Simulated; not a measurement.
# YCN: what a guessed cell relaxes into, part 2 of 2

Where does this trial cell of YCN go when cell and atoms are let free?

DFT PBE, scalar-relativistic, plane waves, PAW. The steps go on from the part before.

### Step 5. Full relaxation

The end of the coarse run is made exact in the group found at a tolerance of 0.06 Å and reduced to its primitive cell.

Contents of input.yaml:

```yaml
crystal:
  lattice:
    - [3.7920996344, 0.0, 0.0]
    - [-1.8960498172, 3.2840546171, 0.0]
    - [0.0, 0.0, 3.5657891545]
  atoms:
    - { symbol: "Y", position: [0.0, 0.0, 0.5] }
    - { symbol: C, position: [0.6666666667, 0.3333333333, 0.0] }
    - { symbol: "N", position: [0.3333333333, 0.6666666667, 0.5] }
basis:
  ecutwfc: 420
kpoints:
  mp_grid: { grid: [15, 15, 14] }
hamiltonian:
  xc: pbe
scf:
  occupations: { method: gaussian, width: 0.1 }
output:
  forces: true
  stress: true
  eigenvalues: true
  write_density: true
  write_potential: true
  elf: true
  volumetric_format: npy
relax:
  adjacent_minimum: "off"
  f_tol: 0.01
  max_steps: 80
  cell: { stress_tol: 0.05 }
```

Launch:

```
> dft run input.yaml --threads 1 --pin off --max-ram 2048MiB --backend cpu --events-out ev --progress --plain --runs-dir out
```

Output:

```text
Warning: RAYON_NUM_THREADS=1 ignored (pool sized by the plan → 1); use --threads N
Engine: dft, aarch64-unknown-linux-gnu
Pseudopotentials: kind: paw
Pseudopotential: Y, paw, valence charge 11, recommended cutoff 420 eV (normal), Y.paw
Pseudopotential: C, paw, valence charge 4, recommended cutoff 420 eV (normal), C.paw
Pseudopotential: N, paw, valence charge 5, recommended cutoff 420 eV (normal), N.paw
Functional definition: PBE
  parameter kappa = 0.804
  parameter beta = 0.06672455060314922
  exchange = pbe_x(kappa = kappa, mu = beta*pi^2/3)
  correlation = pbe_c(beta = beta)
Crystal: 3 atoms, lattice volume = 44.406 Å³
Basis set: ecut = 420 eV, 863 PW (Γ), exchange–correlation on 54×54×48 points (8 copies of the dense FFT grid, shifted against one another)
Bands: 14, of which v1, the nominal top of the filled ones, is band 10 counted from 1 (9 counted from 0)
Symmetry: 12 space group operations
Space group: P-6m2 (ITA 187), of the structure as read, at distance tolerance 3.5e-5 Å
k-points: 216 of 3150 (time reversal used)
Non-local potential: Y, projectors of the file, l = 0: 3, l = 1: 2, l = 2: 2, l = 3: 1
Non-local potential: C, projectors of the file, l = 0: 2, l = 1: 2, l = 2: 1
Non-local potential: N, projectors of the file, l = 0: 2, l = 1: 2, l = 2: 1
PAW form: soft (Blöchl's): semilocal exchange-correlation on the pseudo side does not see the compensation charge
PAW one-centre angular grid: Y, 590 points (default); XC on 64 Gauss nodes
PAW one-centre angular grid: C, 110 points (default); XC on 64 Gauss nodes
PAW one-centre angular grid: N, 110 points (default); XC on 64 Gauss nodes
Initial density: superposition of atomic densities (neutral atoms: chi_scale 0, normalization atom), corrected by the library's trained network
Initial wavefunctions: pseudopotential atomic-orbital guess
Functional: x = pbe(κ = 0.804, μ = 0.2195149727645171), c = pbe(β = 0.06672455060314922)
SCF iter   1: F=—  HF=-4479.909048 eV  |F-HF|=—  |Δ(HF+E_count)|=         —  Δρ=7.33e-3  dr2=1.91e-2  ethr=1.77e-3  ⟨swp⟩=5.4  Hψ=14802  notcnv=0
preconditioner: auto → none  [metal: Δε(μ)=0.004 eV  Ē_g=13.249 eV  σ=0.100 eV  W_gap=0.02  n_scr=8 (ndim 8)  ℏωp=23.6 eV  f_vac=0.000  D(μ)=1.61/eV (n_scr^D=8)  sad-step TF]
SCF iter   2: F=—  HF=-4479.905017 eV  |F-HF|=—  |Δ(HF+E_count)|=   4.03e-3  Δρ=3.81e-3  dr2=6.38e-3  ethr=9.56e-5  ⟨swp⟩=1.0  Hψ=4777  notcnv=0
SCF iter   3: F=—  HF=-4479.903892 eV  |F-HF|=—  |Δ(HF+E_count)|=   1.12e-3  Δρ=1.17e-3  dr2=7.21e-4  ethr=3.19e-5  ⟨swp⟩=2.6  Hψ=4858  notcnv=0
SCF iter   4: F=—  HF=-4479.903819 eV  |F-HF|=—  |Δ(HF+E_count)|=   7.32e-5  Δρ=4.48e-4  dr2=1.04e-4  ethr=3.60e-6  ⟨swp⟩=1.0  Hψ=3010  notcnv=0
SCF iter   5: F=—  HF=-4479.903815 eV  |F-HF|=—  |Δ(HF+E_count)|=   4.14e-6  Δρ=7.16e-5  dr2=3.58e-6  ethr=5.19e-7  ⟨swp⟩=1.0  Hψ=3018  notcnv=0
SCF iter   6: F=—  HF=-4479.903781 eV  |F-HF|=—  |Δ(HF+E_count)|=   3.38e-5  Δρ=2.42e-5  dr2=2.70e-7  ethr=1.79e-8  ⟨swp⟩=2.5  Hψ=4916  notcnv=0
SCF iter   7: F=-4479.903781 eV  HF=-4479.903781 eV  |F-HF|=8.80e-9  |Δ(HF+E_count)|=   4.25e-8  Δρ=4.83e-6  dr2=1.29e-8  ethr=5.00e-10  ⟨swp⟩=7.8  Hψ=16635  notcnv=0
the search or the solves at the SCF's close seem to have found levels that the self-consistency loop had missed (the run counts 1). By its estimate they hold under 1e-12 electrons; where the run keeps them, the occupations were computed again with them
SCF 1 converged in 7 iterations: F = -4479.903781 eV  dr2 = 1.29e-8
relax step   1: F+E_penalty+E_count = -4479.90378117 eV  Δ(F+E_penalty+E_count) = +0.000e0 eV  max|allowed force component| = 1.234e-16 eV/Å  Δτ_max = 0.0000 Å  P = +0.033 GPa  Ω = 44.406 Å³  (7 SCF iters, dr2 threshold 1.00e-7 eV, accepted)
Crystal: 3 atoms, lattice volume = 44.640 Å³
Basis set: ecut = 420 eV, 875 PW (Γ), exchange–correlation on 54×54×48 points (8 copies of the dense FFT grid, shifted against one another)
Initial density: handed on by an earlier stage of this run
Initial wavefunctions: those handed on with the density
iter 1 solved again at ethr=1.24e-5 eV; its pass at ethr=3.10e-3 eV (dr2=2.48e-3 eV) is discarded
SCF iter   1: F=—  HF=-4479.903694 eV  |F-HF|=—  |Δ(HF+E_count)|=         —  Δρ=1.82e-3  dr2=2.63e-3  ethr=1.24e-5  ⟨swp⟩=2.2  Hψ=20454  notcnv=0
preconditioner: auto → none  [metal: Δε(μ)=0.014 eV  Ē_g=13.260 eV  σ=0.100 eV  W_gap=0.08  n_scr=8 (ndim 8)  ℏωp=23.6 eV  f_vac=0.000  D(μ)=1.67/eV (n_scr^D=20)]
SCF iter   2: F=—  HF=-4479.903463 eV  |F-HF|=—  |Δ(HF+E_count)|=   2.31e-4  Δρ=7.30e-4  dr2=4.03e-4  ethr=1.24e-5  ⟨swp⟩=1.0  Hψ=3024  notcnv=0
SCF iter   3: F=—  HF=-4479.903420 eV  |F-HF|=—  |Δ(HF+E_count)|=   4.32e-5  Δρ=2.05e-4  dr2=1.95e-5  ethr=2.01e-6  ⟨swp⟩=1.0  Hψ=3025  notcnv=0
SCF iter   4: F=—  HF=-4479.903376 eV  |F-HF|=—  |Δ(HF+E_count)|=   4.37e-5  Δρ=6.26e-5  dr2=1.18e-6  ethr=9.75e-8  ⟨swp⟩=2.0  Hψ=4320  notcnv=0
iter 5 did not close the SCF: its close was put off for the readings that it lacked (scf_convergence_deferred on its scf_iter line)
SCF iter   5: F=-4479.903377 eV  HF=-4479.903377 eV  |F-HF|=1.58e-7  |Δ(HF+E_count)|=   6.80e-7  Δρ=1.86e-5  dr2=1.83e-7  ethr=5.90e-9  ⟨swp⟩=2.0  Hψ=4106  notcnv=0
SCF iter   6: F=-4479.903377 eV  HF=-4479.903377 eV  |F-HF|=8.50e-10  |Δ(HF+E_count)|=   2.03e-8  Δρ=2.45e-6  dr2=2.31e-9  ethr=9.16e-10  ⟨swp⟩=6.0  Hψ=16929  notcnv=0
SCF 2 converged in 6 iterations: F = -4479.903377 eV  dr2 = 2.31e-9
relax step   2: F+E_penalty+E_count = -4479.90337714 eV  Δ(F+E_penalty+E_count) = +4.040e-4 eV  max|allowed force component| = 2.714e-16 eV/Å  Δτ_max = 0.0000 Å  P = -0.085 GPa  Ω = 44.640 Å³  energy of the carried Pulay correction = -4.544e-4 eV  (6 SCF iters, dr2 threshold 3.00e-7 eV, accepted)
Crystal: 3 atoms, lattice volume = 44.522 Å³
iter 1 solved again at ethr=2.51e-6 eV; its pass at ethr=3.10e-3 eV (dr2=5.03e-4 eV) is discarded
SCF iter   1: F=—  HF=-4479.903860 eV  |F-HF|=—  |Δ(HF+E_count)|=         —  Δρ=8.08e-4  dr2=5.17e-4  ethr=2.51e-6  ⟨swp⟩=2.1  Hψ=20060  notcnv=0
preconditioner: auto → none  [metal: Δε(μ)=0.004 eV  Ē_g=13.256 eV  σ=0.100 eV  W_gap=0.02  n_scr=8 (ndim 8)  ℏωp=23.6 eV  f_vac=0.000  D(μ)=1.65/eV (n_scr^D=8)]
SCF iter   2: F=—  HF=-4479.903815 eV  |F-HF|=—  |Δ(HF+E_count)|=   4.51e-5  Δρ=3.26e-4  dr2=7.96e-5  ethr=2.51e-6  ⟨swp⟩=1.0  Hψ=3024  notcnv=0
SCF iter   3: F=—  HF=-4479.903770 eV  |F-HF|=—  |Δ(HF+E_count)|=   4.51e-5  Δρ=9.49e-5  dr2=4.26e-6  ethr=3.98e-7  ⟨swp⟩=1.0  Hψ=3025  notcnv=0
iter 4 did not close the SCF: its close was put off for the readings that it lacked (scf_convergence_deferred on its scf_iter line)
SCF iter   4: F=-4479.903769 eV  HF=-4479.903769 eV  |F-HF|=1.18e-8  |Δ(HF+E_count)|=   6.13e-7  Δρ=2.91e-5  dr2=2.69e-7  ethr=2.13e-8  ⟨swp⟩=2.0  Hψ=4314  notcnv=0
iter 5 did not close the SCF: its close was put off for the readings that it lacked (scf_convergence_deferred on its scf_iter line)
SCF iter   5: F=-4479.903769 eV  HF=-4479.903769 eV  |F-HF|=4.02e-8  |Δ(HF+E_count)|=   1.31e-7  Δρ=9.23e-6  dr2=4.67e-8  ethr=1.34e-9  ⟨swp⟩=2.0  Hψ=4101  notcnv=0
SCF iter   6: F=-4479.903769 eV  HF=-4479.903769 eV  |F-HF|=1.83e-10  |Δ(HF+E_count)|=   5.03e-9  Δρ=1.10e-6  dr2=4.99e-10  ethr=2.33e-10  ⟨swp⟩=5.6  Hψ=15535  notcnv=0
SCF 3 converged in 6 iterations: F = -4479.903769 eV  dr2 = 4.99e-10
relax step   3: F+E_penalty+E_count = -4479.90376934 eV  Δ(F+E_penalty+E_count) = -3.922e-4 eV  max|allowed force component| = 1.234e-16 eV/Å  Δτ_max = 0.0000 Å  P = -0.004 GPa  Ω = 44.522 Å³  energy of the carried Pulay correction = -2.242e-4 eV  (6 SCF iters, dr2 threshold 3.00e-7 eV, accepted)
Initial wavefunctions: pseudopotential atomic-orbital guess (no wavefunctions were taken with the density)
iter 1 solved again at ethr=1.68e-6 eV; its pass at ethr=3.10e-3 eV (dr2=3.37e-4 eV) is discarded
SCF iter   1: F=—  HF=-4479.904044 eV  |F-HF|=—  |Δ(HF+E_count)|=         —  Δρ=1.83e-5  dr2=2.46e-8  ethr=1.68e-6  ⟨swp⟩=3.0  Hψ=21931  notcnv=0
eigensolver tolerance schedule: the retry pair's looser diagonalisation over-reported the residual by 13695.58 of it (diagonalisation noise at an unbounded share of the residual, at the tolerance the schedule requests for it); recorded, not acted on — ethr = c·dr2/N_el stays at c = 1.0e-1
preconditioner: auto → none  [metal: Δε(μ)=0.008 eV  Ē_g=13.258 eV  σ=0.100 eV  W_gap=0.04  n_scr=8 (ndim 8)  ℏωp=23.6 eV  f_vac=0.000  D(μ)=1.66/eV (n_scr^D=8)]
SCF iter   2: F=—  HF=-4479.904007 eV  |F-HF|=—  |Δ(HF+E_count)|=   3.70e-5  Δρ=8.43e-6  dr2=3.61e-9  ethr=1.23e-10  ⟨swp⟩=3.0  Hψ=6047  notcnv=0
SCF iter   3: F=—  HF=-4479.904007 eV  |F-HF|=—  |Δ(HF+E_count)|=   5.08e-8  Δρ=3.74e-6  dr2=5.90e-10  ethr=1.80e-11  ⟨swp⟩=2.0  Hψ=4190  notcnv=0
iter 4 did not close the SCF: its close was put off for the readings that it lacked (scf_convergence_deferred on its scf_iter line)
SCF iter   4: F=-4479.904007 eV  HF=-4479.904007 eV  |F-HF|=4.55e-12  |Δ(HF+E_count)|=   1.24e-8  Δρ=1.83e-7  dr2=4.69e-12  ethr=2.95e-12  ⟨swp⟩=2.0  Hψ=4332  notcnv=0
iter 5 did not close the SCF: its close was put off for the readings that it lacked (scf_convergence_deferred on its scf_iter line)
SCF iter   5: F=-4479.904007 eV  HF=-4479.904007 eV  |F-HF|=9.09e-13  |Δ(HF+E_count)|=  7.28e-12  Δρ=5.64e-8  dr2=8.33e-13  ethr=1.00e-12  ⟨swp⟩=1.0  Hψ=3024  notcnv=0
iter 6 did not close the SCF: its close was put off for the readings that it lacked (scf_convergence_deferred on its scf_iter line)
SCF iter   6: F=-4479.904007 eV  HF=-4479.904007 eV  |F-HF|=0.00e0  |Δ(HF+E_count)|=  9.09e-13  Δρ=1.61e-8  dr2=4.84e-14  ethr=1.00e-12  ⟨swp⟩=1.0  Hψ=3024  notcnv=0
iter 7 did not close the SCF: its close was put off for the readings that it lacked (scf_convergence_deferred on its scf_iter line)
SCF iter   7: F=-4479.904007 eV  HF=-4479.904007 eV  |F-HF|=9.09e-13  |Δ(HF+E_count)|=    0.00e0  Δρ=3.85e-9  dr2=3.60e-15  ethr=1.00e-12  ⟨swp⟩=1.0  Hψ=3024  notcnv=0
SCF iter   8: F=-4479.904007 eV  HF=-4479.904007 eV  |F-HF|=1.82e-12  |Δ(HF+E_count)|=  9.09e-13  Δρ=9.71e-10  dr2=1.64e-16  ethr=1.00e-12  ⟨swp⟩=2.0  Hψ=8144  notcnv=0
SCF 4 converged in 8 iterations: F = -4479.904007 eV  dr2 = 1.64e-16
relax step   4: F+E_penalty+E_count = -4479.90400722 eV  Δ(F+E_penalty+E_count) = -2.379e-4 eV  max|allowed force component| = 1.974e-16 eV/Å  Δτ_max = 0.0000 Å  P = +0.004 GPa  Ω = 44.522 Å³  stress off target by 1.38e-2 GPa  SCF on the basis re-selected at this cell (its energy is not comparable with the rows above)  (8 SCF iters)
basis re-selected at this cell: Δ(F+E_penalty+E_count) = -2.379e-4 eV, ΔP = +0.008 GPa vs the last step (what re-selecting the basis moved, of the pressure what is left beyond the Pulay correction that the steps carried, after the strain that the cell walked since its last selection, with what the two solves' SCF thresholds leave and, on support functions, any second-order correction that the steps lacked; it is no measure of the basis error at this ecutwfc). This SCF's stress stands 1.38e-2 GPa from its target on what of the cell is left free (relax.cell.stress_tol is 5.00e-2 GPa) and its largest allowed force component is 1.97e-16 eV/Å (relax.f_tol is 1.00e-2 eV/Å): within both
SCF converged after 8 iterations
Free energy (F): -4479.904007 eV
Harris-Foulkes:  -4479.904007 eV  (|F-HF|=1.82e-12)
Internal energy: -4479.895727 eV  (E = F + TS)
E sigma→0 (E₀):  -4479.899867 eV
Entropy (-TS):   -0.008280 eV (-2.760 meV/atom)
Fermi energy:    8.375991 eV
--- Per-component energies (eV) ---
  E_band       = -94.767014
  E_kinetic    = 510.701275
  E_local      = -833.507719  (includes V_loc(G=0)·N_el)
  E_nonlocal   = 124.739299
  E_hartree    = 254.967169
  E_xc         = -278.210468
  E_vxc        = -330.546504  (∫ρ·V_xc dr)
  E_paw        = -3049.494794  (= ΣΔE_a)
  E_vpaw       = -76.087797  (= ΣTr[D̂ρ^β])
  E_aug_tail   = 0.000094  (compensation charges beyond the density's cutoff)
  E_ewald      = -1209.090585
  E_smearing   = -0.008280  (= −TS)
  E_closure    = -0.000000  (closes the sum)
  Σ components = -4479.904007   (vs F -4479.904007, Δ=0.00e0)
--- Forces (eV/Å), atoms counted from 1 ---
  atom   1  Y     -0.00000000     0.00000000    -0.00000000
  atom   2  C      0.00000000    -0.00000000     0.00000000
  atom   3  N      0.00000000    -0.00000000    -0.00000000
  max |Σ_I F_I| component: 3.70e-16 eV/Å
--- Stress (GPa, compression-positive) ---
       -0.001023       0.000000      -0.000000
        0.000000      -0.001023      -0.000000
       -0.000000      -0.000000       0.013816
  P = ⅓ Tr σ = 0.0039 GPa (0.039 kbar)
--- Band table (eV; the first three rows and the last of 216) ---
  k-point 0: bands = ["-32.2167", "-12.2272", "-12.2133", "-12.2133", "-4.9266", "-0.1153", "5.1765", "5.1765", "6.9556", "9.7221", "9.7221", "10.3094", "10.7083", "14.4038"]
  k-point 1: bands = ["-32.2155", "-12.2465", "-12.2116", "-12.2116", "-4.9061", "-0.1194", "5.1993", "5.1993", "6.9397", "9.6604", "9.6604", "10.1876", "10.8414", "14.3534"]
  k-point 2: bands = ["-32.2121", "-12.3001", "-12.2070", "-12.2070", "-4.8484", "-0.1333", "5.2650", "5.2650", "6.9045", "9.4895", "9.4895", "9.8628", "11.2316", "14.2135"]
  k-point 215: bands = ["-32.1529", "-12.7739", "-12.4936", "-12.4614", "-3.2593", "-0.1328", "4.5187", "6.0807", "6.2577", "7.9333", "8.7858", "10.1568", "13.8312", "15.5989"]
--- Relaxed structure (3 steps of the walk, 3 accepted, 1 SCFs on fresh bases) ---
  F+E_penalty+E_count = -4479.90400722 eV   max|allowed force component| = 1.974e-16 eV/Å   (the final SCF, on the basis selected at the relaxed cell)
  cell:  # Å, volume = 44.5220 Å³
    - [3.7903160974591406, 6.599660776775934e-33, 0.0]
    - [-1.8951580487295703, 3.2825100287727103, 0.0]
    - [0.0, 0.0, 3.5784315601093675]
  atoms:
    - { symbol: Y, position: [-4.256348296842838e-34, -6.2554540455111705e-34, 0.5000000000000001] }
    - { symbol: C, position: [0.6666666666666666, 0.3333333333333333, 0.0] }
    - { symbol: N, position: [0.3333333333333333, 0.6666666666666666, 0.5000000000000001] }
```

Run time: 49 s. Hardware: 1 thread of Arm Neoverse V2, shared host; peak memory 0.45 GiB.

The steps of the relaxation:

```csv
step,E - E(step 1) (eV/cell),largest force component (eV/Å),pressure (GPa),volume (Å³)
1,0.0000,0.0000,0.03,44.41
2,0.0004,0.0000,-0.09,44.64
3,0.0000,0.0000,0.00,44.52
4,-0.0002,0.0000,0.00,44.52
```

Step 1 is the start. Step 4 repeats the geometry before it on a plane-wave basis chosen anew for that cell, so its energy need not be comparable with the rows above.

|  | before | after | change |
| --- | --- | --- | --- |
| a (Å) | 3.792 | 3.790 | 0.0 % |
| b (Å) | 3.792 | 3.790 | 0.0 % |
| c (Å) | 3.566 | 3.578 | +0.4 % |
| volume (Å³/atom) | 14.80 | 14.84 | +0.3 % |
| shortest distance (Å) | 2.189 | 2.188 | 0.0 % |
| space group (0.01 Å) | P-6m2 | P-6m2 | same |

Forces and stress were held to the start's 12 operations: a distortion of lower symmetry was not tested.

Density in a lattice plane of the grid's cell (edges 3.79 and 3.79 Å, at 0.500 of the third edge), which holds Y and N.

Values in e/Å³, 12 rows by 12 columns:
```
3.59 2.80 1.25 0.51 0.53 0.72 0.69 0.50 0.48 1.20 2.87 3.66
2.46 1.25 0.60 0.81 1.51 1.96 1.46 0.76 0.59 1.19 2.41 3.00
0.78 0.51 0.81 2.08 3.34 3.41 2.01 0.76 0.48 0.73 1.19 1.21
0.28 0.53 1.51 3.34 3.67 3.38 1.56 0.50 0.28 0.30 0.36 0.31
0.25 0.72 1.96 3.41 3.38 1.97 0.73 0.26 0.14 0.11 0.11 0.14
0.27 0.69 1.46 2.01 1.56 0.73 0.30 0.13 0.08 0.07 0.08 0.13
0.25 0.50 0.76 0.76 0.50 0.26 0.13 0.08 0.07 0.07 0.08 0.13
0.28 0.48 0.59 0.48 0.28 0.14 0.08 0.07 0.06 0.07 0.08 0.14
0.78 1.20 1.19 0.73 0.30 0.11 0.07 0.07 0.07 0.07 0.12 0.33
2.46 2.87 2.41 1.19 0.36 0.11 0.08 0.08 0.08 0.12 0.36 1.25
3.59 3.66 3.00 1.21 0.31 0.14 0.13 0.13 0.14 0.33 1.25 2.93
3.10 3.59 2.46 0.78 0.28 0.25 0.27 0.25 0.28 0.78 2.46 3.59
```
Columns run along the first of these edges and rows up along the second, over one cell in 12 and 12 even steps from the bottom left corner. Atoms in the plane (fractional): Y at (1.00, 1.00), N at (0.33, 0.67).

ELF in the same plane.

Ten even steps from ' ' (0.04) to '@' (0.87):
```
++##%%@@%%++::::--**%%%%%%##++::..--**@@@@%%##++
%%@@@@%%++::::==##@@@@@@@@%%**--::--**@@@@@@%%%%
@@@@##++::--++%%@@@@@@@@@@@@##--::==**@@@@@@@@@@
@@**==::--**%%@@@@%%%%@@@@@@##--::--**%%@@@@@@@@
++--::==**@@@@##++==**%%@@@@##--::::++##%%@@%%##
..::==##@@@@##==::::++%%@@%%**--....--++++++==--
..==##%%@@%%++::..--**%%@@%%**::..  ..::::......
--**%%@@@@%%++====**%%@@@@##++::              ..
++%%@@@@@@%%####%%@@@@@@%%**--..            ..--
**%%@@@@@@@@@@@@@@@@@@%%**==::              ::==
++####%%%%%%%%%%%%##**++--::..            ..::--
--==++++++++++++++==--::..                ....::
..::::::::::::::......                        ..
..::--------::....                            ..
++**********++--..                        ..::--
%%@@@@@@@@@@%%++--                      ..--**%%
@@@@@@@@@@@@@@**--                    ..==##@@@@
%%%%%%@@@@@@@@**::      ........    ..==%%@@@@@@
++++##%%@@@@##==..  ..::------..  ..--##@@@@@@##
--++##@@@@%%++::..::==******==::..::++%%@@@@##++
```
Columns run along the first of these edges and rows up along the second, over one cell in 24 and 20 even steps from the bottom left corner. Atoms in the plane (fractional): Y at (1.00, 1.00), N at (0.33, 0.67).

Both are smooth fields of the valence electrons: close to the nuclei they are not physical.

Outside the cores ELF peaks at 0.87 beside C, off the lines to its neighbours, 0.8 Å from C; 0.85 beside N, off the lines to its neighbours, 0.6 Å from N; 0.85 in the shell around N, 0.6 Å from N.

### Step 6. What came out

What follows sums up all 2 parts. Changes of volume or cell count from the first structure of part 1.

```
                                                              quantity                                                                       value
                                symmetry at the end (tolerance 0.05 Å)                                                 space group P-6m2 (No. 187)
                                                     conventional cell  a = 3.790 Å, b = 3.790 Å, c = 3.578 Å, α = 90.00°, β = 90.00°, γ = 120.00°
                                                                volume                                                               14.84 Å³/atom
energy over the elements (uncorrected; H, N, O, F and Cl as molecules)                                                               +1.24 eV/atom
                                                       gap on the mesh                                                                none (metal)
```

The space group P-6m2 (No. 187) is kept, and the volume per atom shrinks by 22.4 % from the first guess. The formation energy is positive, so the separate elements lie lower. No finished test with a distortion of lower symmetry is shown, so the end may be a saddle point.
